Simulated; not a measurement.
**LiAs (triplet): one geometry, many settings**

What do other methods and options give for LiAs (triplet) at this geometry, and how long do they take?

Method: the settings change from run to run; program: unnamed code, Gaussian basis.

16 further runs of the same task are left out: 7 for a known fault of the program, 3 that didn't finish, 6 set aside as unsound or not needed. Runs told in other sessions of the task aren't counted.

## (1) The geometry

The geometry is a PBE0/def2-TZVP stationary point (not a proven minimum) of the parent state, kept for this charge and spin. No spin-orbit coupling is included. The filled d shell of As may be among the frozen orbitals whatever the setting's name suggests.

2 atoms, charge 0, spin multiplicity 3.

Atoms are counted from 1 here; the program's logs count them from 0.

Bond lengths: As1–Li2 2.395 Å.

Coordinates:

```xyz
2

As    0.0000    0.0000    0.0000
Li    0.0000    0.0000    2.3953
```

## (2) BCCD/6-31G

Contents of in.yaml:

```yaml
crystal:
  periodic: [false, false, false]
  atoms:
    - {symbol: As, position_ang: [0.000000, 0.000000, 0.000000]}
    - {symbol: Li, position_ang: [0.000000, 0.000000, 2.395300]}
basis:
  gaussian: {orbitals: 6-31G, point_charges: [{charge: 0.50, position_ang: [4.842, -0.681, 0.662]}]}
magnetization: {spin_polarized: false, initial_magnetization: 2}
hamiltonian: {xc: {name: PBE0}}
correlation: {method: bccd, electrons: outside_noble_gas}
accuracy: high
```

The run is started by

```
> dft run in.yaml --threads 1 --pin off --events-out ev --progress --plain --max-ram 2393MiB
```

Standard output, shortened:

```text
Functional definition: PBE0
  name "PBE0"
  cite "Adamo & Barone, J. Chem. Phys. 110, 6158 (1999) doi:10.1063/1.478522"
  cite "Perdew, Burke & Ernzerhof, Phys. Rev. Lett. 77, 3865 (1996) doi:10.1103/PhysRevLett.77.3865"
  parent pbe
[...]
585 factors; integrals over basis functions are off by at most 3.9e-9 eV
[...]
mean field -61027.36036854 eV, -2242.7141277133 hartree, gradient 4.1e-8 eV, S^2 2.000000; 4 other end points of the search recorded, 0 dependent functions left out
[...]
15 core orbitals not correlated: weight in the atoms' cores, before any rotation towards them, 1.000 or more for the frozen orbitals, at most 0.000 for the correlated occupied ones
reference -60988.90829608 eV, -2241.3010401141 hartree; 4, 2 occupied and 19, 21 virtual orbitals, 585 factors
second order -0.84990758 eV of doubles, -0.07921574 eV of singles
cycle   1  -1.07105619 eV  change   -1.4e-1 eV  update   4.7e-2
[...]
cycle  37  -1.14483332 eV  change  -2.7e-10 eV  update  5.2e-10
Total energy: -60990.05312940 eV, -2241.3431119627 hartree
```

It took 8 s on 1 thread of Arm Neoverse V1, shared host.

From the report: correlation -1.1448 eV; largest double amplitude 0.04.

## (3) CASCI(4,3)/def2-SVP

Contents of in.yaml:

```yaml
crystal:
  periodic: [false, false, false]
  atoms:
    - {symbol: As, position_ang: [0.000000, 0.000000, 0.000000]}
    - {symbol: Li, position_ang: [0.000000, 0.000000, 2.395300]}
basis:
  gaussian: {orbitals: def2-SVP}
magnetization: {spin_polarized: false, initial_magnetization: 2}
correlation: {active_space: {window: {electrons: 4, orbitals: 3}, fixed_orbitals: true}}
accuracy: high
scf: {lower_state_search: off}
```

Launched as before.

Standard output:

```text
Functional definition: HF
  name "HF"
  cite "Fock, Z. Phys. 61, 126 (1930) doi:10.1007/BF01340294"
  parent pbe
  exchange = exact_x
  correlation = 0
these checks for a lower state are left out or cut short: stability, starts, cluster_reference, orbital_swaps, neighbouring_geometries, increment
716 factors; integrals over basis functions are off by at most 4.0e-9 eV
mean field evaluation 1: about -60990.3629 eV, gradient 5.7e0 eV
mean field evaluation 2: about -60990.3772 eV, gradient 5.8e0 eV
mean field evaluation 4: about -60990.5236 eV, gradient 8.8e-1 eV
mean field evaluation 8: about -60990.5278 eV, gradient 1.1e-3 eV
mean field -60990.52779822 eV, -2241.3605557200 hartree, gradient 8.1e-8 eV, S^2 2.000000; 0 other end points of the search recorded, 0 dependent functions left out
reference -60990.52779822 eV, -2241.3605557200 hartree; 19, 17 occupied and 22, 24 virtual orbitals, 716 factors
state -60990.52779822 eV, -2241.3605557200 hartree
Total energy: -60990.52779822 eV, -2241.3605557200 hartree
Checks for a lower state left out: stability, starts, cluster_reference, orbital_swaps, neighbouring_geometries, increment
```

Run time: 0.45 s. Hardware: 1 thread of Arm Neoverse V1, shared host.

From the report: 2 determinants; active occupations 2.00, 1.00, 1.00. With so small a space the active step adds no correlation: the energy is the mean field's.

## (4) BCCD on UHF/cc-pVDZ

Contents of in.yaml:

```yaml
crystal:
  periodic: [false, false, false]
  atoms:
    - {symbol: As, position_ang: [0.000000, 0.000000, 0.000000]}
    - {symbol: Li, position_ang: [0.000000, 0.000000, 2.395300]}
basis:
  gaussian: {orbitals: cc-pVDZ, point_charges: [{charge: 0.50, position_ang: [2.839, -0.921, 0.297]}]}
magnetization: {spin_polarized: true, initial_magnetization: 2}
correlation: {method: bccd, electrons: valence}
scf: {omitted_lower_state_checks: [cluster_reference]}
output: {forces: true}
```

Launched as before.

Standard output, shortened:

```text
Functional definition: HF
  name "HF"
  cite "Fock, Z. Phys. 61, 126 (1930) doi:10.1007/BF01340294"
  parent pbe
[...]
459 factors; integrals over basis functions are off by at most 5.0e-4 eV
[...]
mean field -60997.97606159 eV, -2241.6342743504 hartree, gradient 1.9e-6 eV, S^2 2.012034; 13 other end points of the search recorded, 0 dependent functions left out
9 core orbitals not correlated: weight in the atoms' cores, before any rotation towards them, 1.000 or more for the frozen orbitals, at most 0.000 for the correlated occupied ones
reference -60997.97606159 eV, -2241.6342743504 hartree; 10, 8 occupied and 22, 24 virtual orbitals, 459 factors
second order -2.45965668 eV of doubles, -0.00000000 eV of singles
cycle   1  -2.77303688 eV  change   -3.1e-1 eV  update   4.9e-2
[...]
cycle  23  -2.89106295 eV  change    2.3e-8 eV  update   1.8e-7
[...]
Total energy: -61000.86712455 eV, -2241.7405189544 hartree
Atom 0 at     0.000000     0.000000     0.000000 Å, force     0.303177    -0.098353    -0.431917 eV/Å
Atom 1 at     0.000000     0.000000     2.395300 Å, force    -0.024765     0.008034     0.481938 eV/Å
Dipole moment:    -0.291557     0.094584     1.344967 e Å
Checks for a lower state left out: cluster_reference
```

Wall time 7 s (1 thread of Arm Neoverse V1, shared host).

From the report: ⟨S²⟩ of the determinant 2.012 (pure triplet: 2.00); correlation -2.8911 eV; largest double amplitude 0.04.

## (5) HF (ROHF)/def2-SVPD

Contents of in.yaml:

```yaml
crystal:
  periodic: [false, false, false]
  atoms:
    - {symbol: As, position_ang: [0.000000, 0.000000, 0.000000]}
    - {symbol: Li, position_ang: [0.000000, 0.000000, 2.395300]}
basis:
  gaussian: {orbitals: def2-SVPD, point_charges: [{charge: -0.50, position_ang: [4.611, 0.357, 0.492]}]}
magnetization: {spin_polarized: false, initial_magnetization: 2}
hamiltonian: {xc: hf}
accuracy: high
output: {orbitals: {seedname: orbitals}}
```

Launched as before.

Standard output:

```text
Functional definition: HF
  name "HF"
  cite "Fock, Z. Phys. 61, 126 (1930) doi:10.1007/BF01340294"
  parent pbe
  exchange = exact_x
  correlation = 0
890 factors; integrals over basis functions are off by at most 4.7e-9 eV
mean field evaluation 1: about -60990.3893 eV, gradient 5.6e0 eV
mean field evaluation 2: about -60990.4026 eV, gradient 5.7e0 eV
mean field evaluation 4: about -60990.5517 eV, gradient 9.4e-1 eV
mean field evaluation 8: about -60990.5559 eV, gradient 1.5e-3 eV
mean field evaluation 16: about -60989.6132 eV, gradient 3.6e0 eV
mean field evaluation 32: about -60989.7828 eV, gradient 3.1e-1 eV
mean field evaluation 64: about -60989.3597 eV, gradient 6.9e0 eV
mean field evaluation 96: about -60989.6570 eV, gradient 9.3e-1 eV
mean field -60990.55586523 eV, -2241.3615871637 hartree, gradient 2.5e-8 eV, S^2 2.000000; 2 other end points of the search recorded, 0 dependent functions left out
reference -60990.55586523 eV, -2241.3615871637 hartree; 19, 17 occupied and 31, 33 virtual orbitals, 890 factors
Total energy: -60990.55586523 eV, -2241.3615871637 hartree
```

It took 1.4 s on 1 thread of Arm Neoverse V1, shared host.

## (6) BCCD on ROHF/6-31G*

Contents of in.yaml:

```yaml
crystal:
  periodic: [false, false, false]
  atoms:
    - {symbol: As, position_ang: [0.000000, 0.000000, 0.000000]}
    - {symbol: Li, position_ang: [0.000000, 0.000000, 2.395300]}
basis:
  gaussian: {orbitals: "6-31G*"}
magnetization: {spin_polarized: false, initial_magnetization: 2}
correlation: {method: bccd, electrons: valence}
```

The command is unchanged.

Standard output, shortened:

```text
Functional definition: HF
  name "HF"
  cite "Fock, Z. Phys. 61, 126 (1930) doi:10.1007/BF01340294"
  parent pbe
[...]
472 factors; integrals over basis functions are off by at most 7.4e-4 eV
[...]
mean field -60990.34393971 eV, -2241.3537990446 hartree, gradient 1.3e-6 eV, S^2 2.000000; 10 other end points of the search recorded, 0 dependent functions left out
[...]
determinant -60990.34393971 eV, -2241.3537990446 hartree, with singles and doubles -60996.96566192 eV, -2241.5971428471 hartree
determinant -60989.57102099 eV, -2241.3253948054 hartree, with singles and doubles -60996.18504372 eV, -2241.5684556574 hartree
determinant -60987.20815929 eV, -2241.2385612395 hartree, with singles and doubles -60993.69225762 eV, -2241.4768474579 hartree
9 core orbitals not correlated: weight in the atoms' cores, before any rotation towards them, 1.000 or more for the frozen orbitals, at most 0.000 for the correlated occupied ones
reference -60990.34393971 eV, -2241.3537990446 hartree; 10, 8 occupied and 31, 33 virtual orbitals, 472 factors
second order -6.50562275 eV of doubles, -0.07031584 eV of singles
cycle   1  -6.61357940 eV  change   -7.2e-2 eV  update   1.8e-2
[...]
cycle  10  -6.61802630 eV  change   -2.8e-6 eV  update   2.2e-5
Total energy: -60996.96196601 eV, -2241.5970070251 hartree
```

It took 6 s on 1 thread of Arm Neoverse V1, shared host.

From the report: correlation -6.6180 eV; largest double amplitude 0.04.

## (7) CISD/def2-SVPD

Contents of in.yaml:

```yaml
crystal:
  periodic: [false, false, false]
  atoms:
    - {symbol: As, position_ang: [0.000000, 0.000000, 0.000000]}
    - {symbol: Li, position_ang: [0.000000, 0.000000, 2.395300]}
basis:
  gaussian: {orbitals: def2-SVPD}
magnetization: {spin_polarized: false, initial_magnetization: 2}
correlation: {active_space: {ras: {orbitals: [2, 2, 31], electrons: 6, max_holes: 2, max_particles: 2}, fixed_orbitals: true}}
```

Same command.

Standard output:

```text
Functional definition: HF
  name "HF"
  cite "Fock, Z. Phys. 61, 126 (1930) doi:10.1007/BF01340294"
  parent pbe
  exchange = exact_x
  correlation = 0
529 factors; integrals over basis functions are off by at most 3.7e-4 eV
mean field evaluation 1: about -60990.4456 eV, gradient 5.6e0 eV
mean field evaluation 2: about -60990.4551 eV, gradient 5.7e0 eV
mean field evaluation 4: about -60990.6034 eV, gradient 9.3e-1 eV
mean field evaluation 8: about -60990.6072 eV, gradient 1.1e-3 eV
mean field evaluation 16: about -60989.8140 eV, gradient 2.1e-3 eV
mean field evaluation 32: about -60990.5358 eV, gradient 1.3e0 eV
mean field evaluation 64: about -60989.8140 eV, gradient 4.3e-3 eV
mean field -60990.60723989 eV, -2241.3634751476 hartree, gradient 4.2e-6 eV, S^2 2.000000; 9 other end points of the search recorded, 0 dependent functions left out
reference -60990.60723989 eV, -2241.3634751476 hartree; 19, 17 occupied and 31, 33 virtual orbitals, 529 factors
state -60993.18889626 eV, -2241.4583492691 hartree
Total energy: -60993.18889626 eV, -2241.4583492691 hartree
```

Run time: 2.2 s. Hardware: 1 thread of Arm Neoverse V1, shared host.

From the report: 9,882 determinants.

## (8) CCSDT(Q)/B/def2-SVPD

Contents of in.yaml:

```yaml
crystal:
  periodic: [false, false, false]
  atoms:
    - {symbol: As, position_ang: [0.000000, 0.000000, 0.000000]}
    - {symbol: Li, position_ang: [0.000000, 0.000000, 2.395300]}
basis:
  gaussian: {orbitals: def2-SVPD}
magnetization: {spin_polarized: false, initial_magnetization: 2}
hamiltonian: {xc: {name: PBE}}
correlation: {method: ccsdt_q_b, electrons: outside_noble_gas}
```

Launched as before.

Standard output, shortened:

```text
Functional definition: PBE
  name "PBE"
  cite "Perdew, Burke & Ernzerhof, Phys. Rev. Lett. 77, 3865 (1996) doi:10.1103/PhysRevLett.77.3865"
  parent pbe
[...]
843 factors; integrals over basis functions are off by at most 2.5e-7 eV
[...]
mean field -61027.34419177 eV, -2242.7135332278 hartree, gradient 2.0e-6 eV, S^2 2.000000; 7 other end points of the search recorded, 0 dependent functions left out
[...]
15 core orbitals not correlated: weight in the atoms' cores, before any rotation towards them, 1.000 or more for the frozen orbitals, at most 0.000 for the correlated occupied ones
reference -60990.22998555 eV, -2241.3496113063 hartree; 4, 2 occupied and 31, 33 virtual orbitals, 843 factors
second order -2.21091823 eV of doubles, -0.15962343 eV of singles
cycle   1  -2.68541686 eV  change   -3.2e-1 eV  update   5.4e-2
[...]
cycle  21  -2.87748524 eV  change   -9.0e-8 eV  update   3.6e-7
perturbative correction -0.00462164 eV, -0.0001698422 hartree
Total energy: -60993.11209243 eV, -2241.4555267806 hartree
```

Wall time 16 s (1 thread of Arm Neoverse V1, shared host).

From the report: correlation -2.8821 eV; T1 0.030; largest double amplitude 0.04. The orbitals are Kohn-Sham ones, so correlation energy and T1 don't compare with those on Hartree-Fock orbitals.

## (9) MRCISD+Q(6,4)/cc-pVDZ

Contents of in.yaml:

```yaml
crystal:
  periodic: [false, false, false]
  atoms:
    - {symbol: As, position_ang: [0.000000, 0.000000, 0.000000]}
    - {symbol: Li, position_ang: [0.000000, 0.000000, 2.395300]}
basis:
  gaussian: {orbitals: cc-pVDZ}
magnetization: {spin_polarized: false, initial_magnetization: 2}
correlation: {method: fic_mrcisd_q, electrons: outside_noble_gas, active_space: {window: {electrons: 6, orbitals: 4}}}
```

Launched as before.

Standard output, shortened:

```text
Functional definition: HF
  name "HF"
  cite "Fock, Z. Phys. 61, 126 (1930) doi:10.1007/BF01340294"
  parent pbe
[...]
459 factors; integrals over basis functions are off by at most 5.0e-4 eV
[...]
mean field -60997.50573620 eV, -2241.6169902111 hartree, gradient 2.8e-6 eV, S^2 2.000000; 7 other end points of the search recorded, 0 dependent functions left out
reference -60997.50573620 eV, -2241.6169902111 hartree; 19, 17 occupied and 22, 24 virtual orbitals, 459 factors
state -60997.50573620 eV, -2241.6169902111 hartree
contracted CI cycle   1: correlation 0.00000000 eV, 0.0000000000 hartree, residual 1.01e1 eV
contracted CI cycle   2: correlation -2.37992543 eV, -0.0874606465 hartree, residual 1.67e0 eV
contracted CI cycle   3: correlation -2.46452202 eV, -0.0905695138 hartree, residual 3.45e-1 eV
contracted CI cycle   4: correlation -2.47008747 eV, -0.0907740401 hartree, residual 1.17e-1 eV
contracted CI cycle   5: correlation -2.47067375 eV, -0.0907955857 hartree, residual 4.12e-2 eV
contracted CI cycle   6: correlation -2.47075079 eV, -0.0907984168 hartree, residual 1.31e-2 eV
contracted CI cycle   7: correlation -2.47075736 eV, -0.0907986581 hartree, residual 3.77e-3 eV
contracted CI cycle   8: correlation -2.47075788 eV, -0.0907986774 hartree, residual 1.03e-3 eV
contracted CI cycle   9: correlation -2.47075792 eV, -0.0907986788 hartree, residual 2.56e-4 eV
state -60997.50573620 eV, -2241.6169902111 hartree; corrected -61000.14864863 eV, -2241.7141154514 hartree
Total energy: -61000.14864863 eV, -2241.7141154514 hartree
```

It took 1.6 s on 1 thread of Arm Neoverse V1, shared host.

From the report: 2 determinants; active occupations 2.00, 2.00, 1.00, 1.00.

## (10) CCSDT(Q)/B/cc-pVDZ

Contents of in.yaml:

```yaml
crystal:
  periodic: [false, false, false]
  atoms:
    - {symbol: As, position_ang: [0.000000, 0.000000, 0.000000]}
    - {symbol: Li, position_ang: [0.000000, 0.000000, 2.395300]}
basis:
  gaussian: {orbitals: cc-pVDZ}
magnetization: {spin_polarized: true, initial_magnetization: 2}
hamiltonian: {xc: {name: B3LYP}}
correlation: {method: ccsdt_q_b, electrons: outside_noble_gas}
```

Same command.

Standard output, shortened:

```text
Functional definition: B3LYP
  name "B3LYP"
  cite "Stephens, Devlin, Chabalowski & Frisch, J. Phys. Chem. 98, 11623 (1994) doi:10.1021/j100096a001"
  cite "Becke, Phys. Rev. A 38, 3098 (1988) doi:10.1103/PhysRevA.38.3098"
  cite "Lee, Yang & Parr, Phys. Rev. B 37, 785 (1988) doi:10.1103/PhysRevB.37.785"
  cite "Vosko, Wilk & Nusair, Can. J. Phys. 58, 1200 (1980) doi:10.1139/p80-159"
[...]
759 factors; integrals over basis functions are off by at most 1.9e-7 eV
[...]
mean field -61045.40314860 eV, -2243.3771876505 hartree, gradient 3.5e-6 eV, S^2 2.006055; 2 other end points of the search recorded, 0 dependent functions left out
15 core orbitals not correlated: weight in the atoms' cores, before any rotation towards them, 1.000 or more for the frozen orbitals, at most 0.000 for the correlated occupied ones
reference -60997.33072498 eV, -2241.6105586674 hartree; 4, 2 occupied and 22, 24 virtual orbitals, 759 factors
second order -2.09118396 eV of doubles, -0.08697341 eV of singles
cycle   1  -2.48242559 eV  change   -3.1e-1 eV  update   5.2e-2
[...]
cycle  21  -2.65629409 eV  change   -1.7e-7 eV  update   3.5e-7
perturbative correction -0.00418672 eV, -0.0001538591 hartree
Total energy: -60999.99120579 eV, -2241.7083295338 hartree
```

Wall time 6 s (1 thread of Arm Neoverse V1, shared host).

From the report: ⟨S²⟩ of the determinant 2.006 (pure triplet: 2.00); correlation -2.6605 eV; T1 0.016; largest double amplitude 0.04. The orbitals are Kohn-Sham ones, so correlation energy and T1 don't compare with those on Hartree-Fock orbitals.

## (11) All runs side by side

Where basis and cores are those of an earlier FCI/cc-pVDZ run (-61000.1420 eV), and the records show the same count of frozen orbitals and kind of state, the miss against it is given; a blank cell means that this couldn't be shown.

| level | correlated | functions | energy (eV) | from FCI (meV) | time |
| --- | --- | --- | --- | --- | --- |
| BCCD/6-31G (beside a point charge, on PBE0 orbitals) | outside noble gas | 38 | -60990.0531 |  | 8 s |
| CASCI(4,3)/def2-SVP |  | 41 | -60990.5278 |  | 0.45 s |
| BCCD on UHF/cc-pVDZ (beside a point charge) | valence | 41 | -61000.8671 |  | 7 s |
| HF (ROHF)/def2-SVPD (beside a point charge) |  | 50 | -60990.5559 |  | 1.4 s |
| BCCD on ROHF/6-31G* | valence | 50 | -60996.9620 |  | 6 s |
| CISD/def2-SVPD | outside noble gas | 50 | -60993.1889 |  | 2.2 s |
| CCSDT(Q)/B/def2-SVPD (on PBE orbitals) | outside noble gas | 50 | -60993.1121 |  | 16 s |
| MRCISD+Q(6,4)/cc-pVDZ | outside noble gas | 41 | -61000.1486 | -6.6 | 1.6 s |
| CCSDT(Q)/B/cc-pVDZ (on B3LYP orbitals) | outside noble gas | 41 | -60999.9912 | 150.8 | 6 s |

## (12) Summary of results

| quantity | value |
| --- | --- |
| runs | 9 |
| quickest | CASCI(4,3)/def2-SVP, 0.45 s |
| slowest | CCSDT(Q)/B/def2-SVPD (on PBE orbitals), 16 s |

Total energies in different bases, with other cores or another treatment of relativity can't be set against each other. «valence» and «outside noble gas» are the program's key words; the logs give how many orbitals each freezes, and for Ga to Kr the 3d shell needn't follow the word's plain sense. CCSDT(Q)/B/def2-SVPD (on PBE orbitals) took 35 times as long as CASCI(4,3)/def2-SVP; the jobs differ in more than the method. Among the correlated runs with a miss given, it spans -7 to +151 meV. Cores frozen from Kohn-Sham orbitals shift the total energy.
